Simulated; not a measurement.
**F on a Ta(100) slab cut from the Fm-3m phase: an adsorbate along a line and in height**

A grid of calculations on F on a Ta(100) slab cut from the Fm-3m phase (3 atoms of substrate and one adsorbate in a 1 × 1 cell), to see where the energy is lowest and how it rises around there.

Computed with an electronic-structure code (DFT PBE, scalar-relativistic, plane waves, PAW, unless a step's input says otherwise).

2 further runs of the same task are left out: 2 set aside as unsound or not needed. Runs told in other sessions of the task aren't counted.

## (1) The structure to begin with

It takes space group Fm-3m (No. 225, cubic). The conventional cell has a = 4.223 Å, b = 4.223 Å, c = 4.223 Å, α = 90.00°, β = 90.00°, γ = 90.00°. Around Ta (site symmetry m-3m) lie 12 Ta at 2.99 Å.

Coordinates:

```xyz
1
Lattice="0.0000 2.1115 2.1115 2.1115 0.0000 2.1115 2.1115 2.1115 0.0000" Properties=species:S:1:pos:R:3 pbc="T T T"
Ta    0.0000    0.0000    0.0000
```

It is the result of an earlier relaxation at this level (volume 18.83 Å³/atom; gap on the mesh: none (metal)).

## (2) The clean substrate in the cell of the map

The cell repeats along c, and a dipole correction in the vacuum removes the field between the copies.

File input.yaml:

```yaml
crystal:
  lattice:
    - [2.9861803524, 0.0, 0.0]
    - [0.0, 2.9861803524, 0.0]
    - [0.0, 0.0, 21.1753827898]
  atoms:
    - { symbol: Ta, position: [0.5, 0.5, 0.1888985923] }
    - { symbol: Ta, position: [0.0, 0.0, 0.2874985452] }
    - { symbol: Ta, position: [0.5, 0.5, 0.3860795751] }
basis:
  ecutwfc: 420
kpoints:
  mp_grid: { grid: [9, 9, 1] }
hamiltonian:
  xc: pbe
  pseudopotentials: { kind: paw, paw: { folder: soft_1 } }
scf:
  occupations: { method: gaussian, width: 0.1 }
output:
  forces: true
  eigenvalues: true
efield:
  axis: 3
  dipole_correction: true
  ramp_width: 0.04
```

On the command line:

```console
dft run input.yaml --threads 1 --pin off --max-ram 3072MiB --backend cpu --events-out ev --progress --plain --runs-dir out
```

Output:

```text
Warning: RAYON_NUM_THREADS=1 ignored (pool sized by the plan → 1); use --threads N
Engine: dft, x86_64-unknown-linux-gnu
Pseudopotentials: kind: paw
Pseudopotential: Ta, paw, valence charge 13, recommended cutoff 420 eV (normal), <dir>
Functional definition: PBE
  parameter kappa = 0.804
  parameter beta = 0.06672455060314922
  exchange = pbe_x(kappa = kappa, mu = beta*pi^2/3)
  correlation = pbe_c(beta = beta)
Crystal: 3 atoms, lattice volume = 188.827 Å³
Basis set: ecut = 420 eV, 3555 PW (Γ), exchange–correlation on 40×40×288 points (8 copies of the dense FFT grid, shifted against one another)
Bands: 24, of which v1, the nominal top of the filled ones, is band 20 counted from 1 (19 counted from 0)
Symmetry: 8 space group operations
Space group: P4mm (ITA 99), of the structure as read, at distance tolerance 5.7e-5 Å
k-points: 15 of 81
Non-local potential: Ta, projectors of the file, l = 0: 3, l = 1: 2, l = 2: 2, l = 3: 1
PAW form: soft (Blöchl's): semilocal exchange-correlation on the pseudo side does not see the compensation charge
PAW one-centre angular grid: Ta, 590 points (default); XC on 64 Gauss nodes
Initial density: superposition of atomic densities (neutral atoms: chi_scale 0, normalization atom)
Initial wavefunctions: pseudopotential atomic-orbital guess
Functional: x = pbe(κ = 0.804, μ = 0.2195149727645171), c = pbe(β = 0.06672455060314922)
SCF iter   1: F=—  HF=-29798.560748 eV  |F-HF|=—  |Δ(HF+E_count)|=         —  Δρ=3.91e-2  dr2=2.51e1  ethr=3.10e-3  p=-0.000 e·Å  D=-3.51e-7 V/Å  ΔV_dip=0.00 eV  dr2_dipole=3.98e-8  V_vac-E_F(+/−)=6.50/6.50 eV  ⟨swp⟩=7.5  Hψ=1809  notcnv=0
efield: sawtooth ramp at fractional position 0.7675 (placed from the atoms, in the widest stretch of the axis that holds none; the zero of the levels goes with the place), width 0.0400; the density the first Hamiltonian is built on has a dipole p = -0.000 e·Å; the dipole correction subtracts the counter field D = -3.51e-7 V/Å, which shifts the + side's vacuum level by +0.00 eV against the − side's; the planar-averaged density in the ramp window peaks in size at 2.9e-6 e/Å³
preconditioner: auto → LDOS  [metal: Δε(μ)=0.057 eV  Ē_g=3.869 eV  σ=0.100 eV  W_gap=0.31  n_scr=14 (ndim 8)  ℏωp=10.5 eV  f_vac=0.586  D(μ)=6.39/eV (n_scr^D=52)  β→1.0]
SCF iter   2: F=—  HF=-29796.145269 eV  |F-HF|=—  |Δ(HF+E_count)|=    2.42e0  Δρ=2.21e-2  dr2=1.23e0  ethr=3.10e-3  p=0.000 e·Å  D=4.63e-4 V/Å  ΔV_dip=-0.01 eV  dr2_dipole=1.31e-4  V_vac-E_F(+/−)=4.45/4.46 eV  ⟨swp⟩=3.7  Hψ=896  notcnv=0  defer=4
SCF iter   3: F=—  HF=-29796.254171 eV  |F-HF|=—  |Δ(HF+E_count)|=   1.09e-1  Δρ=6.42e-3  dr2=1.83e-1  ethr=3.10e-3  p=0.000 e·Å  D=4.26e-4 V/Å  ΔV_dip=-0.01 eV  dr2_dipole=3.92e-5  V_vac-E_F(+/−)=4.87/4.88 eV  ⟨swp⟩=2.7  Hψ=748  notcnv=0  defer=4
SCF iter   4: F=—  HF=-29796.217553 eV  |F-HF|=—  |Δ(HF+E_count)|=   3.66e-2  Δρ=1.68e-3  dr2=7.80e-3  ethr=4.70e-4  p=0.000 e·Å  D=2.90e-4 V/Å  ΔV_dip=-0.01 eV  dr2_dipole=5.97e-6  V_vac-E_F(+/−)=4.67/4.68 eV  ⟨swp⟩=2.8  Hψ=745  notcnv=0  defer=4
SCF iter   5: F=—  HF=-29796.218996 eV  |F-HF|=—  |Δ(HF+E_count)|=   1.44e-3  Δρ=3.73e-4  dr2=4.03e-4  ethr=2.00e-5  p=0.000 e·Å  D=7.40e-5 V/Å  ΔV_dip=-0.00 eV  dr2_dipole=7.00e-7  V_vac-E_F(+/−)=4.61/4.61 eV  ⟨swp⟩=2.3  Hψ=508  notcnv=0  defer=4
SCF iter   6: F=—  HF=-29796.219112 eV  |F-HF|=—  |Δ(HF+E_count)|=   1.16e-4  Δρ=7.70e-5  dr2=1.03e-5  ethr=1.03e-6  p=0.000 e·Å  D=5.26e-5 V/Å  ΔV_dip=-0.00 eV  dr2_dipole=1.74e-7  V_vac-E_F(+/−)=4.60/4.60 eV  ⟨swp⟩=2.8  Hψ=652  notcnv=0  defer=4
SCF iter   7: F=—  HF=-29796.219165 eV  |F-HF|=—  |Δ(HF+E_count)|=   5.24e-5  Δρ=1.78e-5  dr2=1.10e-6  ethr=2.63e-8  p=0.000 e·Å  D=2.17e-5 V/Å  ΔV_dip=-0.00 eV  dr2_dipole=6.78e-11  V_vac-E_F(+/−)=4.59/4.59 eV  ⟨swp⟩=2.5  Hψ=630  notcnv=0  defer=3
SCF iter   8: F=—  HF=-29796.219165 eV  |F-HF|=—  |Δ(HF+E_count)|=   5.05e-7  Δρ=5.90e-6  dr2=1.42e-7  ethr=2.82e-9  p=0.000 e·Å  D=2.83e-5 V/Å  ΔV_dip=-0.00 eV  dr2_dipole=8.95e-9  V_vac-E_F(+/−)=4.59/4.59 eV  ⟨swp⟩=3.2  Hψ=694  notcnv=0  defer=3
SCF iter   9: F=-29796.219165 eV  HF=-29796.219165 eV  |F-HF|=8.56e-9  |Δ(HF+E_count)|=   3.20e-8  Δρ=2.21e-6  dr2=1.63e-8  ethr=2.56e-10  p=0.000 e·Å  D=2.08e-5 V/Å  ΔV_dip=-0.00 eV  dr2_dipole=7.95e-11  V_vac-E_F(+/−)=4.59/4.59 eV  ⟨swp⟩=9.1  Hψ=1804  notcnv=0
SCF 1 converged in 9 iterations: F = -29796.219165 eV  dr2 = 1.63e-8
SCF converged after 9 iterations
Free energy (F): -29796.219165 eV
Harris-Foulkes:  -29796.219165 eV  (|F-HF|=8.56e-9)
Internal energy: -29796.199598 eV  (E = F + TS)
E sigma→0 (E₀):  -29796.209381 eV
Entropy (-TS):   -0.019567 eV (-6.522 meV/atom)
Fermi energy:    2.407823 eV
Dipole field:    D = 0.000033 V/Å  (p = 0.000035 e·Å, saw-weighted, corrected)
Work function:   Φ+ = 4.5922 eV   Φ− = 4.5929 eV
Levels:          The Fermi level and band energies are counted from a zero that moves with the ramp; work functions are not
--- Per-component energies (eV) ---
  E_band       = -969.042299
  E_kinetic    = 1168.055969
  E_local      = -29402.242907  (includes V_loc(G=0)·N_el)
  E_nonlocal   = -33.402367
  E_hartree    = 14149.385516
  E_xc         = -957.022184
  E_vxc        = -691.914330  (∫ρ·V_xc dr)
  E_paw        = -24913.131982  (= ΣΔE_a)
  E_vpaw       = -308.299606  (= ΣTr[D̂ρ^β])
  E_aug_tail   = 0.000277  (compensation charges beyond the density's cutoff)
  E_efield     = 0.000000  (sawtooth field / dipole correction)
  E_vefield    = -0.000000  (∫n·V_field dr)
  E_ewald      = 10192.158079
  E_smearing   = -0.019567  (= −TS)
  E_closure    = 0.000000  (closes the sum)
  Σ components = -29796.219165   (vs F -29796.219165, Δ=0.00e0)
--- Forces (eV/Å), atoms counted from 1 ---
  atom   1  Ta    -0.00000000     0.00000000     0.02321474
  atom   2  Ta     0.00000000     0.00000000    -0.00158778
  atom   3  Ta    -0.00000000     0.00000000    -0.02165323
  max |Σ_I F_I| component: 2.63e-5 eV/Å
--- Band table (eV; the first three rows and the last of 15) ---
  k-point 0: bands = ["-65.6975", "-65.6876", "-65.4990", "-32.4693", "-32.2512", "-31.9367", "-31.9367", "-31.8419", "-31.8419", "-31.7348", "-31.6499", "-31.6499", "-5.0734", "-2.9673", "-2.0260", "-0.8327", "0.4294", "1.8874", "2.0284", "2.0658", "3.1080", "3.1080", "4.1430", "4.6093"]
  k-point 1: bands = ["-65.6931", "-65.6843", "-65.4967", "-32.4508", "-32.2704", "-31.9814", "-31.9393", "-31.9238", "-31.8365", "-31.7084", "-31.7066", "-31.6520", "-4.7692", "-2.7052", "-1.7532", "-0.6219", "0.5756", "1.8333", "2.0180", "2.1297", "3.1348", "3.1672", "3.6069", "4.1881"]
  k-point 2: bands = ["-65.6818", "-65.6758", "-65.4909", "-32.4103", "-32.3415", "-32.1113", "-32.0930", "-31.8888", "-31.8299", "-31.8227", "-31.7010", "-31.6597", "-3.9531", "-2.1353", "-1.1886", "-0.0097", "1.0289", "1.5857", "1.8561", "2.5603", "2.6578", "3.2577", "3.4767", "3.8139"]
  k-point 14: bands = ["-65.6327", "-65.6324", "-65.4527", "-32.4661", "-32.4654", "-32.3064", "-32.2933", "-32.1617", "-32.1349", "-32.0305", "-32.0134", "-31.8439", "-1.5497", "-1.2688", "-0.4777", "-0.4513", "-0.1851", "1.3553", "1.4695", "3.7137", "4.5785", "4.7284", "5.5832", "5.7265"]
```

It took 13 s on 1 thread of Intel Xeon at 2.50GHz (Skylake/Cascade Lake), shared host; peak memory 0.36 GiB.

From the log: work function 4.59 eV.

Plane-averaged electrostatic potential energy of an electron across the slab, counted from the Fermi level:

(z (Å), V (eV)): (0.00, 4.59), (0.29, 4.58), (0.59, 4.56), (0.88, 4.54), (1.18, 4.48), (1.47, 4.37), (1.76, 4.17), (2.06, 3.78), (2.35, 3.04), (2.65, 1.70), (2.94, -0.73), (3.24, -5.18), (3.53, -11.05), (3.82, -15.23), (4.12, -15.51), (4.41, -11.81), (4.71, -6.45), (5.00, -3.44), (5.29, -5.25), (5.59, -10.45), (5.88, -15.02), (6.18, -15.92), (6.47, -12.56), (6.76, -7.14), (7.06, -3.57), (7.35, -4.74), (7.65, -9.67), (7.94, -14.43), (8.23, -15.87), (8.53, -13.07), (8.82, -7.52), (9.12, -2.20), (9.41, 0.90), (9.71, 2.60), (10.00, 3.54), (10.29, 4.04), (10.59, 4.31), (10.88, 4.45), (11.18, 4.52), (11.47, 4.55), (11.76, 4.57), (12.06, 4.58), (12.35, 4.59), (12.65, 4.59), (12.94, 4.59), (13.23, 4.59), (13.53, 4.59), (13.82, 4.59), (14.12, 4.59)

## (3) The grid

Atoms count from 1 in the order of the input.

F is moved along a line over the surface and along the normal, above a rigid substrate.

- position of F4 along the diagonal of the surface cell, from above Ta3: 8 values from 0.00 to 3.70 Å, periodic
- height of F4 above the plane of Ta3: 8 values from 0.39 to 4.03 Å

Nothing else is relaxed. Points are written as (first, second).

Below, 8 of the grid's runs; all are launched alike.

## (4) Grid point (0.00 Å, 3.33 Å)

input.yaml, as its differences from that of step 2:

```diff
@@ -9,2 +9,3 @@
     - { symbol: Ta, position: [0.5, 0.5, 0.3860795751] }
+    - { symbol: F, position: [0.5, 0.5, 0.5433376532], spin: 1.0 }
 basis:
@@ -21,2 +22,5 @@
   eigenvalues: true
+  populations: true
+magnetization:
+  spin_polarized: true
 efield:
```

On the command line:

```console
dft run input.yaml --threads 1 --pin off --max-ram 3072MiB --backend cpu --events-out ev --progress --plain --runs-dir out
```

Output (excerpt; [...] marks lines left out):

```text
Warning: RAYON_NUM_THREADS=1 ignored (pool sized by the plan → 1); use --threads N
[...]
[... 2 set-up lines as earlier in the session ...]
Pseudopotential: F, paw, valence charge 7, recommended cutoff 420 eV (normal), <dir>
[... 1 set-up line as earlier in the session ...]
[...]
Crystal: 4 atoms, lattice volume = 188.827 Å³
Basis set: ecut = 420 eV, 3555 PW (Γ), exchange–correlation on 40×40×288 points (8 copies of the dense FFT grid, shifted against one another)
Bands: 29, of which v1, the nominal top of the filled ones, is band 23 counted from 1 (22 counted from 0)
[... 1 set-up line as earlier in the session ...]
k-points: 15 of 81
[...]
Starting moments: Σ|m| = 1 μB on 1 of 4 sites
[...]
Free energy (F): -30601.823766 eV
[...]
E sigma→0 (E₀):  -30601.809786 eV
Entropy (-TS):   -0.027959 eV (-6.990 meV/atom)
Fermi energy:    0.770824 eV
Dipole field:    D = -0.280612 V/Å  (p = -0.292824 e·Å, saw-weighted, corrected)
Work function:   Φ+ = 10.4181 eV   Φ− = 4.4760 eV
Levels:          The Fermi level and band energies are counted from a zero that moves with the ramp; work functions are not
[...]
--- Forces (eV/Å), atoms counted from 1 ---
  atom   1  Ta     0.00000000     0.00000000     0.17684800
  atom   2  Ta     0.00000000     0.00000000    -0.23864581
  atom   3  Ta     0.00000000     0.00000000     1.29422244
  atom   4  F      0.00000000     0.00000000    -1.23241389
[...]
--- Band table (eV; the first three rows and the last of 30) ---
[...]
--- Löwdin populations: 4 sites ---
  site symbol       q [e]    m [muB]
     0     Ta     12.9388    -0.0008
     1     Ta     12.7728    -0.0061
     2     Ta     12.7152     0.0022
     3      F      7.2216     0.6602
  spilling = 0.007642 (of n_electrons = 46.000000)
```

It took 49 s on 1 thread of Intel Xeon at 2.50GHz (Skylake/Cascade Lake), shared host; peak memory 0.46 GiB.

From the log: work function 10.42 eV (top face), 4.48 eV (bottom face); dipole along +c -0.293 e·Å per cell.

## (5) Point (0.00 Å, 1.92 Å)

input.yaml, as its differences from that of step 4:

```diff
@@ -9,3 +9,3 @@
     - { symbol: Ta, position: [0.5, 0.5, 0.3860795751] }
-    - { symbol: F, position: [0.5, 0.5, 0.5433376532], spin: 1.0 }
+    - { symbol: F, position: [0.5, 0.5, 0.4767508994], spin: 1.0 }
 basis:
```

On the command line:

```console
dft run input.yaml --threads 1 --pin off --max-ram 3072MiB --backend cpu --events-out ev --progress --plain --runs-dir out
```

Output (excerpt; [...] marks lines left out):

```text
[...]
WARN: the starting moments were not kept: the SCF closed with an absolute magnetisation of 1.2e-5 μB, where they sum to 1 μB in size (1 site). That is at most 0.1 of that sum. Measured as dr2_m measures the in/out step, that magnetisation stands 1.3e-11 eV from none, at or under the [...]
SCF converged after 14 iterations
Magnetization: -0.0000 μB (23.0000 up, 23.0000 down)
Absolute magnetization: 0.0000 μB (∫|ρ↑−ρ↓|, with the PAW one-centre terms)
Spin contamination: 0.0000 ħ² per cell (⟨S²⟩ above its minimum at these occupations)
Per-site moments (μB) at R_I (Å): [(-2.835006157610724e-7, 1.2249186277814679), (-2.5596967925723597e-6, 1.2248024163558766), (-1.7314001018946795e-6, 0.7920000000456201), (1.3505237656071516e-7, 0.7920000000456201)]
Free energy (F): -30606.352477 eV
[...]
E sigma→0 (E₀):  -30606.346232 eV
Entropy (-TS):   -0.012490 eV (-3.123 meV/atom)
Fermi energy:    1.997333 eV
Dipole field:    D = -0.116034 V/Å  (p = -0.121084 e·Å, saw-weighted, corrected)
Work function:   Φ+ = 6.9962 eV   Φ− = 4.5391 eV
Levels:          The Fermi level and band energies are counted from a zero that moves with the ramp; work functions are not
[...]
--- Forces (eV/Å), atoms counted from 1 ---
  atom   1  Ta    -0.00000000     0.00000000     0.33894511
  atom   2  Ta    -0.00000000     0.00000000    -0.61136437
  atom   3  Ta     0.00000000     0.00000000     1.64025119
  atom   4  F     -0.00000000     0.00000000    -1.36782459
[...]
--- Band table (eV; the first three rows and the last of 30) ---
[...]
--- Löwdin populations: 4 sites ---
  site symbol       q [e]    m [muB]
     0     Ta     12.9594     0.0000
     1     Ta     12.8335    -0.0000
     2     Ta     12.4769    -0.0000
     3      F      7.3537     0.0000
  spilling = 0.008186 (of n_electrons = 46.000000)
```

Run time: 49 s. Hardware: 1 thread of Intel Xeon at 2.50GHz (Skylake/Cascade Lake), shared host; peak memory 0.46 GiB.

Read from this run: work function 7.00 eV (top face), 4.54 eV (bottom face); gap on the mesh 0.08 eV, too small against the smearing to count; dipole along +c -0.121 e·Å per cell.

## (6) Grid point (0.00 Å, 2.83 Å)

input.yaml, as its differences from that of step 5:

```diff
@@ -9,3 +9,3 @@
     - { symbol: Ta, position: [0.5, 0.5, 0.3860795751] }
-    - { symbol: F, position: [0.5, 0.5, 0.4767508994], spin: 1.0 }
+    - { symbol: F, position: [0.5, 0.5, 0.5197253291], spin: 1.0 }
 basis:
```

On the command line:

```console
dft run input.yaml --threads 1 --pin off --max-ram 3072MiB --backend cpu --events-out ev --progress --plain --runs-dir out
```

Output (excerpt; [...] marks lines left out):

```text
Warning: RAYON_NUM_THREADS=1 ignored (pool sized by the plan → 1); use --threads N
[...]
[... 4 set-up lines as earlier in the session ...]
[...]
Crystal: 4 atoms, lattice volume = 188.827 Å³
Basis set: ecut = 420 eV, 3555 PW (Γ), exchange–correlation on 40×40×288 points (8 copies of the dense FFT grid, shifted against one another)
Bands: 29, of which v1, the nominal top of the filled ones, is band 23 counted from 1 (22 counted from 0)
[... 1 set-up line as earlier in the session ...]
k-points: 15 of 81
[...]
Starting moments: Σ|m| = 1 μB on 1 of 4 sites
[...]
Free energy (F): -30602.770982 eV
[...]
E sigma→0 (E₀):  -30602.756826 eV
Entropy (-TS):   -0.028312 eV (-7.078 meV/atom)
Fermi energy:    0.710471 eV
Dipole field:    D = -0.282811 V/Å  (p = -0.295119 e·Å, saw-weighted, corrected)
Work function:   Φ+ = 10.4674 eV   Φ− = 4.4788 eV
Levels:          The Fermi level and band energies are counted from a zero that moves with the ramp; work functions are not
[...]
--- Forces (eV/Å), atoms counted from 1 ---
  atom   1  Ta    -0.00000000     0.00000000     0.20331343
  atom   2  Ta    -0.00000000     0.00000000    -0.35656566
  atom   3  Ta     0.00000000     0.00000000     2.94135552
  atom   4  F      0.00000000     0.00000000    -2.78808793
[...]
--- Band table (eV; the first three rows and the last of 30) ---
[...]
--- Löwdin populations: 4 sites ---
  site symbol       q [e]    m [muB]
     0     Ta     12.9511    -0.0116
     1     Ta     12.7853    -0.0066
     2     Ta     12.6139    -0.0617
     3      F      7.2914     0.3865
  spilling = 0.007790 (of n_electrons = 46.000000)
```

Wall time 51 s (1 thread of Intel Xeon at 2.50GHz (Skylake/Cascade Lake), shared host); peak memory 0.46 GiB.

This gives work function 10.47 eV (top face), 4.48 eV (bottom face); dipole along +c -0.295 e·Å per cell.

## (7) Grid point (0.00 Å, 4.03 Å)

input.yaml, as its differences from that of step 6:

```diff
@@ -9,3 +9,3 @@
     - { symbol: Ta, position: [0.5, 0.5, 0.3860795751] }
-    - { symbol: F, position: [0.5, 0.5, 0.5197253291], spin: 1.0 }
+    - { symbol: F, position: [0.5, 0.5, 0.5763949068], spin: 1.0 }
 basis:
```

On the command line:

```console
dft run input.yaml --threads 1 --pin off --max-ram 3072MiB --backend cpu --events-out ev --progress --plain --runs-dir out
```

Output (excerpt; [...] marks lines left out):

```text
[...]
SCF converged after 14 iterations
Magnetization: 0.8347 μB (23.4173 up, 22.5827 down)
Absolute magnetization: 0.8619 μB (∫|ρ↑−ρ↓|, with the PAW one-centre terms)
Spin contamination: 0.0755 ħ² per cell (⟨S²⟩ above its minimum at these occupations)
Per-site moments (μB) at R_I (Å): [(0.005822604093919652, 1.2249186277814679), (0.0009908527137815926, 1.2248024163558766), (0.011691147242269965, 1.2248024163558766), (0.8154491294984321, 1.231799395365)]
Free energy (F): -30601.294449 eV
[...]
E sigma→0 (E₀):  -30601.279411 eV
Entropy (-TS):   -0.030076 eV (-7.519 meV/atom)
Fermi energy:    0.767302 eV
Dipole field:    D = -0.281510 V/Å  (p = -0.293762 e·Å, saw-weighted, corrected)
Work function:   Φ+ = 10.4818 eV   Φ− = 4.5207 eV
Levels:          The Fermi level and band energies are counted from a zero that moves with the ramp; work functions are not
Vacuum region:   at the solve's end the planar-averaged density reaches 1.91e-5 e/Å³ inside the ramp window [0.8154, 0.9499] (bound 1e-5 e/Å³); by the running means of the window's planes the mean density over a ramp is at most 1.79e-5 e/Å³, which is held to the bound (the quickstart, § [...]
--- Forces (eV/Å), atoms counted from 1 ---
  atom   1  Ta    -0.00000000     0.00000000     0.06949999
  atom   2  Ta    -0.00000000     0.00000000    -0.03441724
  atom   3  Ta     0.00000000     0.00000000     0.39168561
  atom   4  F      0.00000000     0.00000000    -0.42668281
[...]
--- Band table (eV; the first three rows and the last of 30) ---
[...]
--- Löwdin populations: 4 sites ---
  site symbol       q [e]    m [muB]
     0     Ta     12.9351     0.0087
     1     Ta     12.7672     0.0011
     2     Ta     12.7974     0.0141
     3      F      7.1574     0.8136
  spilling = 0.007456 (of n_electrons = 46.000000)
```

Run time: 43 s. Hardware: 1 thread of Intel Xeon at 2.50GHz (Skylake/Cascade Lake), shared host; peak memory 0.46 GiB.

From the log: work function 10.48 eV (top face), 4.52 eV (bottom face); dipole along +c -0.294 e·Å per cell.

## (8) The run at (0.53 Å, 3.33 Å)

input.yaml, as its differences from that of step 7:

```diff
@@ -9,3 +9,3 @@
     - { symbol: Ta, position: [0.5, 0.5, 0.3860795751] }
-    - { symbol: F, position: [0.5, 0.5, 0.5763949068], spin: 1.0 }
+    - { symbol: F, position: [0.625, 0.625, 0.5433376532], spin: 1.0 }
 basis:
```

On the command line:

```console
dft run input.yaml --threads 1 --pin off --max-ram 3072MiB --backend cpu --events-out ev --progress --plain --runs-dir out
```

Output (excerpt; [...] marks lines left out):

```text
[...]
SCF converged after 14 iterations
Magnetization: 0.6576 μB (23.3288 up, 22.6712 down)
Absolute magnetization: 0.7315 μB (∫|ρ↑−ρ↓|, with the PAW one-centre terms)
Spin contamination: 0.0749 ħ² per cell (⟨S²⟩ above its minimum at these occupations)
Per-site moments (μB) at R_I (Å): [(-0.00019464387719944236, 1.2249186277814679), (-0.004771774251588809, 1.2248024163558766), (0.012612246673696826, 1.2248024163558766), (0.6635049635361816, 1.231799395365)]
Free energy (F): -30601.802318 eV
[...]
E sigma→0 (E₀):  -30601.788452 eV
Entropy (-TS):   -0.027733 eV (-6.933 meV/atom)
Fermi energy:    0.774568 eV
Dipole field:    D = -0.280359 V/Å  (p = -0.292561 e·Å, saw-weighted, corrected)
Work function:   Φ+ = 10.4134 eV   Φ− = 4.4766 eV
Levels:          The Fermi level and band energies are counted from a zero that moves with the ramp; work functions are not
[...]
--- Forces (eV/Å), atoms counted from 1 ---
  atom   1  Ta     0.00143093     0.00143093     0.16851156
  atom   2  Ta    -0.02097307    -0.02097307    -0.22337193
  atom   3  Ta     0.07405097     0.07405097     1.23965751
  atom   4  F     -0.05451079    -0.05451079    -1.18480336
[...]
--- Band table (eV; the first three rows and the last of 50) ---
[...]
--- Löwdin populations: 4 sites ---
  site symbol       q [e]    m [muB]
     0     Ta     12.9391    -0.0009
     1     Ta     12.7719    -0.0067
     2     Ta     12.7155     0.0058
     3      F      7.2223     0.6627
  spilling = 0.007637 (of n_electrons = 46.000000)
```

It took 81 s on 1 thread of Intel Xeon at 2.50GHz (Skylake/Cascade Lake), shared host; peak memory 0.52 GiB.

From the log: work function 10.41 eV (top face), 4.48 eV (bottom face); dipole along +c -0.293 e·Å per cell.

(Part 1 of 2 ends here.)
